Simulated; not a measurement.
# SnH+ (singlet): PBE, BLYP, r2SCAN, B97M-V, PBE0, B3LYP, wB97M-V, B2PLYP over vertical gaps between states, def2-QZVPP

Aim: run SnH+ (singlet) with these functionals over vertical gaps between states, and hold them against the top wave-function level at the same points.

The runs use an electronic-structure code, Gaussian basis; def2-QZVPP, all electrons in the functionals, frozen cores in the correlation of double hybrids and RPA.

Plan: PBE, BLYP, r2SCAN, B97M-V, PBE0, B3LYP, wB97M-V, B2PLYP, at charge 1, singlet; charge 1, triplet.

4 further runs of the same task are left out: 4 set aside as unsound or not needed.

## Step 1: The geometry

The geometry is a PBE0/def2-TZVP stationary point (not a proven minimum). No spin-orbit coupling is included. Elements past krypton take def2 core potentials.

2 atoms, charge 1, spin multiplicity 1.

Atoms are counted from 1 here; the program's logs count them from 0.

Bond lengths: Sn1–H2 1.760 Å.

No dispersion term is added; B97M-V, wB97M-V hold VV10 nonlocal correlation. B3LYP takes the VWN-RPA correlation.

The geometry shown and the zero of energy belong to the point charge 1, singlet. The yardstick, RCCSD(T), and other wave-function levels (R restricted, U unrestricted, valence and pair active spaces) come from earlier runs.

## Step 2: PBE, charge 1, singlet

The input, in.yaml:

```yaml
crystal:
  periodic: [false, false, false]
  atoms:
    - {symbol: Sn, position_ang: [0.000000, 0.000000, 0.000000]}
    - {symbol: H, position_ang: [0.000000, 0.000000, 1.760200]}
basis:
  gaussian: {orbitals: "def2-QZVPP.json"}
total_charge: 1
hamiltonian: {xc: {name: PBE}}
output: {orbitals: {seedname: orbitals}}
```

Launch:

```sh
dft run in.yaml --threads 1 --pin off --events-out ev --progress --plain --max-ram 2393MiB
```

Output:

```text
Functional definition: PBE
  name "PBE"
  cite "Perdew, Burke & Ernzerhof, Phys. Rev. Lett. 77, 3865 (1996) doi:10.1103/PhysRevLett.77.3865"
  parent pbe
  parameter kappa = 0.804
  parameter beta = 0.06672455060314922
  exchange = pbe_x(kappa = kappa, mu = beta*pi^2/3)
  correlation = pbe_c(beta = beta)
471 factors; their error is unknown
mean field evaluation 1: about -5837.6763 eV, gradient 2.0e1 eV
mean field evaluation 2: about -5837.2556 eV, gradient 2.5e1 eV
mean field evaluation 4: about -5839.1445 eV, gradient 1.0e0 eV
mean field evaluation 8: about -5839.1428 eV, gradient 8.4e-2 eV
mean field -5839.14281425 eV, -214.5845405107 hartree, gradient 7.4e-5 eV, S^2 0.000000; 0 other end points of the search recorded, 0 dependent functions left out
reference -5839.14284601 eV, -214.5845416775 hartree; 11, 11 occupied and 101, 101 virtual orbitals, 471 factors
Total energy: -5839.14284601 eV, -214.5845416775 hartree
```

It took 0.76 s on 1 thread of AMD EPYC 7B13, shared host.

## Step 3: PBE, charge 1, triplet

Edit in.yaml of step 2 so:

```diff
@@ -8,2 +8,3 @@
 total_charge: 1
+magnetization: {spin_polarized: true, initial_magnetization: 2}
 hamiltonian: {xc: {name: PBE}}
```

Launched as before.

Output:

```text
Functional definition: PBE
  name "PBE"
  cite "Perdew, Burke & Ernzerhof, Phys. Rev. Lett. 77, 3865 (1996) doi:10.1103/PhysRevLett.77.3865"
  parent pbe
  parameter kappa = 0.804
  parameter beta = 0.06672455060314922
  exchange = pbe_x(kappa = kappa, mu = beta*pi^2/3)
  correlation = pbe_c(beta = beta)
471 factors; their error is unknown
mean field evaluation 1: about -5835.9322 eV, gradient 1.3e1 eV
mean field evaluation 2: about -5834.9196 eV, gradient 2.2e1 eV
mean field evaluation 4: about -5836.8422 eV, gradient 6.6e-1 eV
mean field evaluation 8: about -5836.8400 eV, gradient 8.8e-2 eV
mean field evaluation 16: about -5836.7633 eV, gradient 4.1e0 eV
mean field -5836.84007162 eV, -214.4999162798 hartree, gradient 8.5e-5 eV, S^2 2.004828; 1 other end points of the search recorded, 0 dependent functions left out
reference -5836.84011340 eV, -214.4999178151 hartree; 12, 10 occupied and 100, 102 virtual orbitals, 471 factors
Total energy: -5836.84011340 eV, -214.4999178151 hartree
```

Wall time 1.8 s (1 thread of AMD EPYC 7B13, shared host).

From the report: ⟨S²⟩ of the determinant 2.005 (pure triplet: 2.00).

From charge 1, singlet: +53.1 kcal/mol.

## Step 4: BLYP, charge 1, singlet

Edit in.yaml of step 3 so:

```diff
@@ -8,4 +8,2 @@
 total_charge: 1
-magnetization: {spin_polarized: true, initial_magnetization: 2}
-hamiltonian: {xc: {name: PBE}}
-output: {orbitals: {seedname: orbitals}}
+hamiltonian: {xc: {name: BLYP}}
```

Same command.

Output:

```text
Functional definition: BLYP
  name "BLYP"
  cite "Becke, Phys. Rev. A 38, 3098 (1988) doi:10.1103/PhysRevA.38.3098"
  cite "Lee, Yang & Parr, Phys. Rev. B 37, 785 (1988) doi:10.1103/PhysRevB.37.785"
  parameter beta = 0.0042
  parameter a = 0.04918
  parameter b = 0.132
  parameter c = 0.2533
  parameter d = 0.349
  exchange = b88_x(beta = beta)
  correlation = lyp_c(a = a, b = b, c = c, d = d)
471 factors; their error is unknown
mean field evaluation 1: about -5836.5368 eV, gradient 2.1e1 eV
mean field evaluation 2: about -5836.0063 eV, gradient 2.6e1 eV
mean field evaluation 4: about -5838.1323 eV, gradient 1.1e0 eV
mean field evaluation 8: about -5838.1311 eV, gradient 8.4e-2 eV
mean field -5838.13108182 eV, -214.5473600294 hartree, gradient 7.8e-6 eV, S^2 0.000000; 0 other end points of the search recorded, 0 dependent functions left out
reference -5838.13132222 eV, -214.5473688640 hartree; 11, 11 occupied and 101, 101 virtual orbitals, 471 factors
Total energy: -5838.13132222 eV, -214.5473688640 hartree
```

Run time: 0.99 s. Hardware: 1 thread of AMD EPYC 7B13, shared host.

## Step 5: BLYP, charge 1, triplet

Edit in.yaml of step 4 so:

```diff
@@ -8,2 +8,3 @@
 total_charge: 1
+magnetization: {spin_polarized: true, initial_magnetization: 2}
 hamiltonian: {xc: {name: BLYP}}
```

Launched as before.

Output:

```text
Functional definition: BLYP
  name "BLYP"
  cite "Becke, Phys. Rev. A 38, 3098 (1988) doi:10.1103/PhysRevA.38.3098"
  cite "Lee, Yang & Parr, Phys. Rev. B 37, 785 (1988) doi:10.1103/PhysRevB.37.785"
  parameter beta = 0.0042
  parameter a = 0.04918
  parameter b = 0.132
  parameter c = 0.2533
  parameter d = 0.349
  exchange = b88_x(beta = beta)
  correlation = lyp_c(a = a, b = b, c = c, d = d)
471 factors; their error is unknown
mean field evaluation 1: about -5834.7577 eV, gradient 1.3e1 eV
mean field evaluation 2: about -5833.5646 eV, gradient 2.3e1 eV
mean field evaluation 4: about -5835.6525 eV, gradient 3.8e0 eV
mean field evaluation 8: about -5835.6952 eV, gradient 2.1e0 eV
mean field evaluation 16: about -5835.7112 eV, gradient 1.1e-5 eV
mean field -5835.71118315 eV, -214.4584303935 hartree, gradient 1.1e-5 eV, S^2 2.004155; 1 other end points of the search recorded, 0 dependent functions left out
reference -5835.71143025 eV, -214.4584394744 hartree; 12, 10 occupied and 100, 102 virtual orbitals, 471 factors
Total energy: -5835.71143025 eV, -214.4584394744 hartree
```

Wall time 2.4 s (1 thread of AMD EPYC 7B13, shared host).

From the report: ⟨S²⟩ of the determinant 2.004 (pure triplet: 2.00).

From charge 1, singlet: +55.8 kcal/mol.

## Step 6: r2SCAN, charge 1, singlet

Edit in.yaml of step 5 so:

```diff
@@ -8,3 +8,2 @@
 total_charge: 1
-magnetization: {spin_polarized: true, initial_magnetization: 2}
-hamiltonian: {xc: {name: BLYP}}
+hamiltonian: {xc: {name: r2SCAN}}
```

Launched as before.

Output:

```text
Functional definition: r2SCAN
  name "r2SCAN"
  cite "Furness, Kaplan, Ning, Perdew & Sun, J. Phys. Chem. Lett. 11, 8208 (2020) doi:10.1021/acs.jpclett.0c02405"
  cite "Furness, Kaplan, Ning, Perdew & Sun, J. Phys. Chem. Lett. 11, 9248 (2020) doi:10.1021/acs.jpclett.0c03077"
  parent r2scan
  parameter k0 = 0.174
  parameter k1 = 0.065
  parameter a1 = 4.9479
  exchange = r2scan_x(k0 = k0, k1 = k1, a1 = a1)
  correlation = r2scan_c
471 factors; their error is unknown
mean field evaluation 1: about -5840.1301 eV, gradient 1.8e1 eV
mean field evaluation 2: about -5840.2244 eV, gradient 2.0e1 eV
mean field evaluation 4: about -5841.2294 eV, gradient 7.0e-1 eV
mean field evaluation 8: about -5841.2280 eV, gradient 2.1e-2 eV
mean field -5841.22801194 eV, -214.6611701124 hartree, gradient 3.9e-5 eV, S^2 0.000000; 0 other end points of the search recorded, 0 dependent functions left out
reference -5841.22802145 eV, -214.6611704617 hartree; 11, 11 occupied and 101, 101 virtual orbitals, 471 factors
Total energy: -5841.22802145 eV, -214.6611704617 hartree
```

Wall time 1.4 s (1 thread of AMD EPYC 7B13, shared host).

## Step 7: r2SCAN, charge 1, triplet

Edit in.yaml of step 6 so:

```diff
@@ -8,2 +8,3 @@
 total_charge: 1
+magnetization: {spin_polarized: true, initial_magnetization: 2}
 hamiltonian: {xc: {name: r2SCAN}}
```

Same command.

Output:

```text
Functional definition: r2SCAN
  name "r2SCAN"
  cite "Furness, Kaplan, Ning, Perdew & Sun, J. Phys. Chem. Lett. 11, 8208 (2020) doi:10.1021/acs.jpclett.0c02405"
  cite "Furness, Kaplan, Ning, Perdew & Sun, J. Phys. Chem. Lett. 11, 9248 (2020) doi:10.1021/acs.jpclett.0c03077"
  parent r2scan
  parameter k0 = 0.174
  parameter k1 = 0.065
  parameter a1 = 4.9479
  exchange = r2scan_x(k0 = k0, k1 = k1, a1 = a1)
  correlation = r2scan_c
471 factors; their error is unknown
mean field evaluation 1: about -5838.3793 eV, gradient 1.3e1 eV
mean field evaluation 2: about -5838.0053 eV, gradient 1.8e1 eV
mean field evaluation 4: about -5839.1281 eV, gradient 6.7e-1 eV
mean field evaluation 8: about -5839.1285 eV, gradient 1.0e-2 eV
mean field evaluation 16: about -5839.1288 eV, gradient 9.9e-2 eV
mean field -5839.12850358 eV, -214.5840146032 hartree, gradient 5.2e-5 eV, S^2 2.012273; 1 other end points of the search recorded, 0 dependent functions left out
reference -5839.12851696 eV, -214.5840150948 hartree; 12, 10 occupied and 100, 102 virtual orbitals, 471 factors
Total energy: -5839.12851696 eV, -214.5840150948 hartree
```

It took 3.6 s on 1 thread of AMD EPYC 7B13, shared host.

From the report: ⟨S²⟩ of the determinant 2.012 (pure triplet: 2.00).

From charge 1, singlet: +48.4 kcal/mol.

## Step 8: B97M-V, charge 1, singlet

Edit in.yaml of step 7 so:

```diff
@@ -8,3 +8,2 @@
 total_charge: 1
-magnetization: {spin_polarized: true, initial_magnetization: 2}
-hamiltonian: {xc: {name: r2SCAN}}
+hamiltonian: {xc: {name: B97M-V}}
```

The command is unchanged.

Output, shortened:

```text
Functional definition: B97M-V
  name "B97M-V"
  cite "Mardirossian & Head-Gordon, J. Chem. Phys. 142, 074111 (2015) doi:10.1063/1.4907719"
  cite "Becke, J. Chem. Phys. 107, 8554 (1997) doi:10.1063/1.475007"
  cite "Vydrov & Van Voorhis, J. Chem. Phys. 133, 244103 (2010) doi:10.1063/1.3521275"
  # Of w^i u^j: cxij and so on, Table III.
[...]
  gx(w, u) = cx00 + cx01*u + cx02*u^2 + (cx10 + cx11*u)*w
  gss(w, u) = css00 + css02*u^2 + css10*w + (css32*w^3 + css42*w^4)*u^2
  gos(w, u) = cos00 + cos01*u + cos03*u^3 + cos10*w + cos32*w^3*u^2
[...]
      + integral(e_c_pw_mod_opposite_spin*gos(b97_w_opposite, b97_u_opposite)) + vv10(b, c)
471 factors; their error is unknown
[...]
mean field -5839.28319591 eV, -214.5896994412 hartree, gradient 9.6e-6 eV, S^2 0.000000; 0 other end points of the search recorded, 0 dependent functions left out
reference -5839.28324319 eV, -214.5897011788 hartree; 11, 11 occupied and 101, 101 virtual orbitals, 471 factors
Total energy: -5839.28324319 eV, -214.5897011788 hartree
```

Run time: 2.9 s. Hardware: 1 thread of AMD EPYC 7B13, shared host.

## Step 9: B97M-V, charge 1, triplet

Edit in.yaml of step 8 so:

```diff
@@ -8,2 +8,3 @@
 total_charge: 1
+magnetization: {spin_polarized: true, initial_magnetization: 2}
 hamiltonian: {xc: {name: B97M-V}}
```

Same command.

Output, shortened:

```text
Functional definition: B97M-V
  name "B97M-V"
  cite "Mardirossian & Head-Gordon, J. Chem. Phys. 142, 074111 (2015) doi:10.1063/1.4907719"
  cite "Becke, J. Chem. Phys. 107, 8554 (1997) doi:10.1063/1.475007"
  cite "Vydrov & Van Voorhis, J. Chem. Phys. 133, 244103 (2010) doi:10.1063/1.3521275"
  # Of w^i u^j: cxij and so on, Table III.
[...]
  gx(w, u) = cx00 + cx01*u + cx02*u^2 + (cx10 + cx11*u)*w
  gss(w, u) = css00 + css02*u^2 + css10*w + (css32*w^3 + css42*w^4)*u^2
  gos(w, u) = cos00 + cos01*u + cos03*u^3 + cos10*w + cos32*w^3*u^2
[...]
      + integral(e_c_pw_mod_opposite_spin*gos(b97_w_opposite, b97_u_opposite)) + vv10(b, c)
471 factors; their error is unknown
[...]
mean field -5836.74796402 eV, -214.4965313878 hartree, gradient 3.6e-5 eV, S^2 2.003996; 1 other end points of the search recorded, 0 dependent functions left out
reference -5836.74802606 eV, -214.4965336679 hartree; 12, 10 occupied and 100, 102 virtual orbitals, 471 factors
Total energy: -5836.74802606 eV, -214.4965336679 hartree
```

It took 7 s on 1 thread of AMD EPYC 7B13, shared host.

From the report: ⟨S²⟩ of the determinant 2.004 (pure triplet: 2.00).

From charge 1, singlet: +58.5 kcal/mol.

(Part 1 of 2 ends here.)
